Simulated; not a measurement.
**GaBHS (quartet): correlated methods under varied settings**

Aim: run GaBHS (quartet) at one geometry under a spread of methods and options, and see what each costs and gives.

Program: an electronic-structure code, Gaussian basis. Level of theory: the settings change from run to run. These are calculated values, not measurements.

28 further runs of the same task are left out: 3 for a known fault of the program, 8 that didn't finish, 17 set aside as unsound or not needed.

**1. The geometry**

The geometry is a PBE0/def2-TZVP stationary point (not a proven minimum) of the parent state, kept for this charge and spin. No spin-orbit coupling is included. The filled d shell of Ga may be among the frozen orbitals whatever the setting's name suggests; the logs give the count.

4 atoms, charge 0, spin multiplicity 4.

Atoms are counted from 1 here; the program's logs count them from 0.

Bond lengths: B1–Ga2 2.008 Å, B1–H4 1.186 Å, Ga2–S3 2.014 Å. Angles: Ga2–B1–H4 145.7°, B1–Ga2–S3 174.3°.

Coordinates:

```xyz
4

B     0.00000   -0.22579    1.24520
Ga   -0.00005   -0.05263   -0.75504
S    -0.00001   -0.07752   -2.76897
H     0.00006    0.35593    2.27881
```

**2. MP2 on UHF/cc-pVDZ**

in.yaml

```yaml
crystal:
  periodic: [false, false, false]
  atoms:
    - {symbol: B, position_ang: [0.000003, -0.225787, 1.245205]}
    - {symbol: Ga, position_ang: [-0.000047, -0.052629, -0.755042]}
    - {symbol: S, position_ang: [-0.000012, -0.077517, -2.768972]}
    - {symbol: H, position_ang: [0.000056, 0.355934, 2.278809]}
basis:
  gaussian: {orbitals: cc-pVDZ}
magnetization: {spin_polarized: true, initial_magnetization: 3}
hamiltonian: {pseudopotentials: {relativity: scalar}}
correlation: {method: mp2, electrons: outside_noble_gas}
output: {forces: true}
```

Run with:

```console
dft run in.yaml --threads 1 --pin off --events-out ev --progress --plain --max-ram 2393MiB
```

Output, cut to the lines that bear on the results:

```text
Functional definition: HF
  name "HF"
  cite "Fock, Z. Phys. 61, 126 (1930) doi:10.1007/BF01340294"
  parent pbe
[...]
691 factors; integrals over basis functions are off by at most 7.0e-4 eV
[...]
mean field -64271.08264948 eV, -2361.9187228638 hartree, gradient 1.3e-7 eV, S^2 3.778594; 8 other end points of the search recorded, 0 dependent functions left out
20 core orbitals not correlated: weight in the atoms' cores, before any rotation towards them, 0.973 or more for the frozen orbitals, at most 0.024 for the correlated occupied ones
reference -64271.08264948 eV, -2361.9187228638 hartree; 8, 5 occupied and 36, 39 virtual orbitals, 691 factors
second order -5.66374251 eV of doubles, -0.00000000 eV of singles
[...]
Total energy: -64276.74639199 eV, -2362.1268615620 hartree
Relativity: scalar
Atom 0 at     0.000003    -0.225787     1.245205 Å, force    -0.000038    -0.196069    -1.566256 eV/Å
Atom 1 at    -0.000047    -0.052629    -0.755042 Å, force     0.000003     0.233227     5.890985 eV/Å
Atom 2 at    -0.000012    -0.077517    -2.768972 Å, force     0.000048    -0.197126    -4.581476 eV/Å
Atom 3 at     0.000056     0.355934     2.278809 Å, force    -0.000014     0.159968     0.256747 eV/Å
Dipole moment:    -0.000019     0.042197    -0.516584 e Å
```

It took 18 s on 1 thread of Arm Neoverse N1, shared host.

From the report: ⟨S²⟩ of the determinant 3.779 (pure quartet: 3.75).

**3. BCCD on UHF/cc-pVDZ**

Edit in.yaml of step 2 so:

```diff
@@ -8,6 +8,4 @@
 basis:
-  gaussian: {orbitals: cc-pVDZ}
+  gaussian: {orbitals: cc-pVDZ, point_charges: [{charge: 0.50, position_ang: [4.845, -0.285, 0.612]}]}
 magnetization: {spin_polarized: true, initial_magnetization: 3}
-hamiltonian: {pseudopotentials: {relativity: scalar}}
-correlation: {method: mp2, electrons: outside_noble_gas}
-output: {forces: true}
+correlation: {method: bccd, electrons: outside_noble_gas}
```

Launched as before.

Output, cut to the lines that bear on the results:

```text
Functional definition: HF
  name "HF"
  cite "Fock, Z. Phys. 61, 126 (1930) doi:10.1007/BF01340294"
  parent pbe
[...]
693 factors; integrals over basis functions are off by at most 7.0e-4 eV
[...]
mean field -63835.60807122 eV, -2345.9153272882 hartree, gradient 2.9e-6 eV, S^2 3.778769; 13 other end points of the search recorded, 0 dependent functions left out
determinant -63835.60807122 eV, -2345.9153272882 hartree, with singles and doubles -63842.32362714 eV, -2346.1621194163 hartree
determinant -63835.59316126 eV, -2345.9147793573 hartree, with singles and doubles -63842.31671097 eV, -2346.1618652515 hartree
determinant -63833.24730207 eV, -2345.8285706221 hartree, with singles and doubles -63839.71070367 eV, -2346.0660962498 hartree
determinant -63832.86263789 eV, -2345.8144344742 hartree, with singles and doubles -63839.36309882 eV, -2346.0533220072 hartree
determinant -63832.81086032 eV, -2345.8125316835 hartree, with singles and doubles -63839.28842518 eV, -2346.0505778017 hartree
determinant -63832.74777399 eV, -2345.8102133037 hartree, with singles and doubles -63839.27098759 eV, -2346.0499369818 hartree
determinant -63835.60807122 eV, -2345.9153272882 hartree, with singles and doubles -63842.32431954 eV, -2346.1621448613 hartree
determinant -63835.59316126 eV, -2345.9147793573 hartree, with singles and doubles -63842.31756965 eV, -2346.1618968075 hartree
20 core orbitals not correlated: weight in the atoms' cores, before any rotation towards them, 0.975 or more for the frozen orbitals, at most 0.022 for the correlated occupied ones
reference -63835.60807122 eV, -2345.9153272882 hartree; 8, 5 occupied and 36, 39 virtual orbitals, 693 factors
second order -5.65814188 eV of doubles, -0.00000000 eV of singles
cycle   1  -6.70601029 eV  change    1.0e-2 eV  update   5.2e-3
[...]
cycle  28  -6.70526779 eV  change    9.7e-6 eV  update   1.0e-6
Total energy: -63842.31333901 eV, -2346.1617413345 hartree
```

Wall time 71 s (1 thread of Arm Neoverse N1, shared host).

From the report: ⟨S²⟩ of the determinant 3.779 (pure quartet: 3.75); correlation -6.7053 eV; largest double amplitude 0.06.

**4. CCSD/6-31G**

Edit in.yaml of step 3 so:

```diff
@@ -8,4 +8,5 @@
 basis:
-  gaussian: {orbitals: cc-pVDZ, point_charges: [{charge: 0.50, position_ang: [4.845, -0.285, 0.612]}]}
+  gaussian: {orbitals: 6-31G}
 magnetization: {spin_polarized: true, initial_magnetization: 3}
-correlation: {method: bccd, electrons: outside_noble_gas}
+hamiltonian: {xc: {name: r2SCAN}}
+correlation: {method: ccsd, electrons: outside_noble_gas}
```

Launched as before.

Output, cut to the lines that bear on the results:

```text
Functional definition: r2SCAN
  name "r2SCAN"
  cite "Furness, Kaplan, Ning, Perdew & Sun, J. Phys. Chem. Lett. 11, 8208 (2020) doi:10.1021/acs.jpclett.0c02405"
  cite "Furness, Kaplan, Ning, Perdew & Sun, J. Phys. Chem. Lett. 11, 9248 (2020) doi:10.1021/acs.jpclett.0c03077"
  parent r2scan
[...]
553 factors; integrals over basis functions are off by at most 2.5e-4 eV
[...]
mean field -63889.73959284 eV, -2347.9046240159 hartree, gradient 2.4e-6 eV, S^2 3.762063; 8 other end points of the search recorded, 0 dependent functions left out
20 core orbitals not correlated: weight in the atoms' cores, before any rotation towards them, 0.939 or more for the frozen orbitals, at most 0.049 for the correlated occupied ones
reference -63825.45179674 eV, -2345.5420910850 hartree; 8, 5 occupied and 25, 28 virtual orbitals, 553 factors
second order -2.92844697 eV of doubles, -0.24981532 eV of singles
cycle   1  -3.46431884 eV  change   -3.0e-1 eV  update   6.9e-2
[...]
cycle  12  -3.68075646 eV  change   -1.1e-6 eV  update   1.3e-5
Total energy: -63829.13255319 eV, -2345.6773563898 hartree
```

Wall time 89 s (1 thread of Arm Neoverse N1, shared host).

From the report: ⟨S²⟩ of the determinant 3.762 (pure quartet: 3.75); correlation -3.6808 eV; T1 0.019; largest double amplitude 0.08. The orbitals are Kohn-Sham ones, so correlation energy and T1 don't compare with those on Hartree-Fock orbitals.

**5. All runs side by side**

```
                                      level         correlated  functions  energy (eV)  time
        MP2 on UHF/cc-pVDZ (relativity set)  outside noble gas         64  -64276.7464  18 s
BCCD on UHF/cc-pVDZ (beside a point charge)  outside noble gas         64  -63842.3133  71 s
            CCSD/6-31G (on r2SCAN orbitals)  outside noble gas         53  -63829.1326  89 s
```

**6. What came out**

```
quantity                                      value
    runs                                          3
quickest  MP2 on UHF/cc-pVDZ (relativity set), 18 s
 slowest      CCSD/6-31G (on r2SCAN orbitals), 89 s
```

What this shows: Total energies in different bases, with other cores or another treatment of relativity can't be set against each other. CCSD/6-31G (on r2SCAN orbitals) took 5 times as long as MP2 on UHF/cc-pVDZ (relativity set); the jobs differ in more than the method.
